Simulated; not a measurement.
# NaCl (Fm-3m): relaxation of cell and ions from a Python script

What cell does NaCl (Fm-3m) relax to? Aim: a relaxation of cell and ions, for NaCl (Fm-3m), run from a script.

The COD entry's cell or inner coordinates are ideal or old and differ from later refinements, so a difference from it is no clean test against experiment.

Computed with an electronic-structure code through its Python package. Level of theory: DFT PBE, plane waves, PAW.

**1. The structure**

Symmetry: Fm-3m, No. 225, cubic system. The conventional cell has a = 5.620 Å, b = 5.620 Å, c = 5.620 Å, α = 90.00°, β = 90.00°, γ = 90.00°. Around Na (site symmetry m-3m) lie 6 Cl at 2.81 Å. Cl (site symmetry m-3m) is surrounded by 6 Na at 2.81 Å.

No structure file is read: the coordinates are typed or built in the script.

**2. Script**

File vcrelax_nacl.py:

```python
import json

import dft
from ase import Atoms
from ase.data import atomic_numbers
from ase.neighborlist import neighbor_list
import numpy as np
from pymatgen.core import Structure
from scipy.ndimage import map_coordinates
import spglib

def edges_and_angles(cell):
    cell = np.asarray(cell)
    a, b, c = np.linalg.norm(cell, axis=1)
    cosines = cell[1] @ cell[2] / (b * c), cell[0] @ cell[2] / (a * c), cell[0] @ cell[1] / (a * b)
    return (a, b, c, *np.degrees(np.arccos(cosines)))


def main() -> None:
    crystal = (
        dft.Lattice.fcc(5.62)
        .space_group(225)
        .atom('Na', (0.0, 0.0, 0.0))
        .atom('Cl', (0.5, 0.0, 0.0))
        .primitive()
    )

    calculation = crystal.calculation()
    calculation = calculation.functional('PBE')
    calculation = calculation.basis(550)
    calculation = calculation.occupations('fixed')
    calculation = calculation.kpoints(density=2.7)
    calculation = calculation.relax(force_tolerance=0.05, cell=True)
    calculation = calculation.density()
    res = calculation.run(threads=1, backend='cpu', events_out='events.ndjson')
    with open('events.ndjson') as stream:
        events = [json.loads(line) for line in stream]
    steps = [e['data'] for e in events if e['event'] == 'relax_step']
    r = res.report
    for s in steps:
        flag = '' if s['accepted'] else '  (rejected)'
        print('step %2d  E = %.5f eV  largest force component = %.4f eV/A%s' % (s['step'], s['lagrangian_ev'], s['allowed_force_max_ev_ang'], flag))

    first, last = steps[0], steps[-1]
    symbols = [site.symbol for site in res.lattice.sites]
    print(f'energy gained {first["lagrangian_ev"] - last["lagrangian_ev"]:.4f} eV in {len(steps) - 1} steps')
    for label, vectors in (('before', first['cell_ang']), ('after', res.lattice.cell_ang)):
        print(label, 'a b c (A) {:.4f} {:.4f} {:.4f}  angles {:.2f} {:.2f} {:.2f}'.format(*edges_and_angles(vectors)), f' V = {abs(np.linalg.det(vectors)):.3f} A^3')
    print('final stress xx yy zz (GPa, compression positive):', np.round(np.diag(r['stress_gpa']), 3) + 0.0)

    final = Atoms(symbols, positions=last['positions_ang'], cell=res.lattice.cell_ang, pbc=True)
    i, j, d = neighbor_list('ijd', final, 4.5)
    print('neighbours within 1.15 times the shortest distance of each atom (A)')
    for atom in range(len(final)):
        near = [m for m in np.argsort(d) if i[m] == atom]
        shell = [m for m in near if d[m] < 1.15 * d[near[0]]]
        print(f'{symbols[atom]}{atom} ({len(shell)}):', ', '.join(f'{symbols[j[m]]} {d[m]:.3f}' for m in shell))

    change = np.array(last['positions_ang']) @ np.linalg.inv(last['cell_ang']) - np.array(first['positions_ang']) @ np.linalg.inv(first['cell_ang'])
    moved = np.linalg.norm(change @ np.array(last['cell_ang']), axis=1)
    print('displacement within the cell, strain taken out (A):', ' '.join(f'{s}:{d:.3f}' for s, d in zip(symbols, moved)))

    n_atoms = len(r['lattice']['sites'])
    print('F =', round(r['free_energy_ev'], 4), 'eV for', n_atoms, 'atoms')
    print('E(sigma -> 0) =', round(r['energy_sigma0_ev'], 4), 'eV, TS =', round(r['entropy_ts_ev'], 5), 'eV')
    print('closed by', r['closed_by'], 'after', r['n_iterations'], 'iterations')

    spg_cell = (res.lattice.cell_ang, [s.position_frac for s in res.lattice.sites], [atomic_numbers[s.symbol] for s in res.lattice.sites])
    found = spglib.get_symmetry_dataset(spg_cell, symprec=1e-3)
    print(found.international, found.number, 'point group', found.pointgroup)
    for site, letter, group in zip(res.lattice.sites, found.wyckoffs, found.site_symmetry_symbols):
        print(f'  {site.symbol:2s} Wyckoff {letter}  site symmetry {group}')

    final = Structure(res.lattice.cell_ang, [s.symbol for s in res.lattice.sites], [s.position_frac for s in res.lattice.sites])
    rho = res.density()
    total = sum(channel.density_e_per_ang3 for channel in rho.channels[:2])
    grid_cell = np.asarray(rho.fft_grid_basis) @ res.lattice.cell_ang
    partner = min(final.get_neighbors(final[0], 5.0), key=lambda n: n.nn_distance)
    line = np.linspace(final[0].coords, partner.coords, 11)
    points = (line @ np.linalg.inv(grid_cell)) * rho.dims
    values = map_coordinates(total, points.T, order=3, mode='grid-wrap')
    print(f'from {final[0].specie} to {partner.specie}, {partner.nn_distance:.3f} A')
    for t, value in zip(np.linspace(0, partner.nn_distance, 11), values):
        print(f'{t:7.3f} A  {value:9.4f} e/A^3')


if __name__ == '__main__':
    main()
```

**3. What the engine is handed**

The engine receives this input:

```yaml
crystal:
  lattice:
    bravais: fcc
    a: 5.62
  space_group: 225
  atoms:
    - { symbol: Na, position: [0.0, 0.0, 0.0] }
    - { symbol: Cl, position: [0.5, 0.0, 0.0] }
  reduce_to_primitive: true
basis:
  ecutwfc: 550.0
kpoints:
  mp_grid:
    kspacing: 0.37037037037037035
hamiltonian:
  xc: pbe
scf:
  occupations:
    method: fixed
relax:
  f_tol: 0.05
  cell: {}
output:
  write_density: true
```

**4. Running it**

Launch:

```console
$ python vcrelax_nacl.py
```

Log:

```text
step  1  E = -2569.54999 eV  largest force component = 0.0000 eV/A
step  2  E = -2569.55512 eV  largest force component = 0.0000 eV/A
step  3  E = -2569.55571 eV  largest force component = 0.0000 eV/A
step  4  E = -2569.55575 eV  largest force component = 0.0000 eV/A
energy gained 0.0058 eV in 3 steps
before a b c (A) 3.9739 3.9739 3.9739  angles 60.00 60.00 60.00  V = 44.376 A^3
after a b c (A) 4.0265 4.0265 4.0265  angles 60.00 60.00 60.00  V = 46.160 A^3
final stress xx yy zz (GPa, compression positive): [0.023 0.023 0.023]
neighbours within 1.15 times the shortest distance of each atom (A)
Na0 (6): Cl 2.847, Cl 2.847, Cl 2.847, Cl 2.847, Cl 2.847, Cl 2.847
Cl1 (6): Na 2.847, Na 2.847, Na 2.847, Na 2.847, Na 2.847, Na 2.847
displacement within the cell, strain taken out (A): Na:0.000 Cl:0.000
F = -2569.5558 eV for 2 atoms
E(sigma -> 0) = -2569.5558 eV, TS = 0.0 eV
closed by deck_thresholds after 5 iterations
Fm-3m 225 point group m-3m
  Na Wyckoff a  site symmetry m-3m
  Cl Wyckoff b  site symmetry m-3m
from Na to Cl, 2.847 A
  0.000 A    20.7272 e/A^3
  0.285 A    13.8922 e/A^3
  0.569 A     2.8054 e/A^3
  0.854 A     0.2406 e/A^3
  1.139 A     0.0768 e/A^3
  1.424 A     0.1296 e/A^3
  1.708 A     0.3422 e/A^3
  1.993 A     0.9186 e/A^3
  2.278 A     1.7777 e/A^3
  2.562 A     0.9639 e/A^3
  2.847 A    -0.2741 e/A^3
```

Run time: 4.3 s. Hardware: 1 thread of Intel Xeon Platinum 8259CL at 2.50GHz (Skylake/Cascade Lake), shared host; peak memory 0.45 GiB.

Lines on the test bed's own set-up are left out of the output.

**5. Size and end state of the run**

From the engine's report, whether the script printed it or not:

```tsv
item	value
SCF cycles in all	22
k-points solved	16
plane waves	1363
bands	12
valence electrons	16
free energy (eV)	-2569.55575
Fermi level (eV)	0.890
lowest empty less highest filled level on the mesh, by band count (eV)	4.999
pressure (GPa; positive when compressed)	0.02
```

**6. How the relaxation went**

The steps of the relaxation:

| step | E - E(step 1) (eV/cell) | largest force component (eV/Å) | pressure (GPa) | volume (Å³) |
| --- | --- | --- | --- | --- |
| 1 | 0.0000 | 0.0000 | 1.05 | 44.38 |
| 2 | -0.0051 | 0.0000 | 0.32 | 45.60 |
| 3 | -0.0057 | 0.0000 | 0.02 | 46.16 |
| 4 | -0.0058 | 0.0000 | 0.02 | 46.16 |

Step 1 is the start. Step 4 repeats the geometry before it on a plane-wave basis chosen anew for that cell, so its energy need not be comparable with the rows above.

Lengths and angles in the start's conventional setting:

|  | before | after | change |
| --- | --- | --- | --- |
| a (Å) | 5.620 | 5.694 | +1.3 % |
| b (Å) | 5.620 | 5.694 | +1.3 % |
| c (Å) | 5.620 | 5.694 | +1.3 % |
| volume (Å³/atom) | 22.19 | 23.08 | +4.0 % |
| shortest distance (Å) | 2.810 | 2.847 | +1.3 % |
| space group (0.01 Å) | Fm-3m | Fm-3m | same |

Forces and stress were held to the start's 48 operations: a distortion of lower symmetry was not tested.

**7. Results**

```
                                         quantity                                                                      value
                                      free energy                                         -2569.5558 eV (-1284.7779 eV/atom)
                          moves of the relaxation                                                                          2
energy gained (ahead of the last change of basis)                                                               2.9 meV/atom
                     last largest force component                                                                0.0000 eV/Å
                        relaxed conventional cell  a = 5.694 Å, b = 5.694 Å, c = 5.694 Å, α = 90.00°, β = 90.00°, γ = 90.00°
                           space group at the end                                                                      Fm-3m
```

The volume grew by 4.0 % over 2 moves, and the space group stayed Fm-3m. Reading the output:
- Forces vanish by symmetry, so the ions can't move, and the end may be a saddle.
- Under fixed occupations the level called the Fermi level is the highest filled one on the SCF mesh; off the mesh a filled band can lie a little above it.
- Energies along a relaxation are free energies. Rows at an unchanged volume are solved on a plane-wave basis chosen afresh for that cell, so the energy jumps there and such rows are no steps of the walk.
- Edges and angles that the script prints are those of the cell as typed, here a primitive one.
- Of the deposited cell: the entry's cell lengths or inner coordinates differ somewhat from later room-temperature determinations.
- Grid values close to the nuclei reflect the PAW or pseudopotential construction, not the all-electron fields.
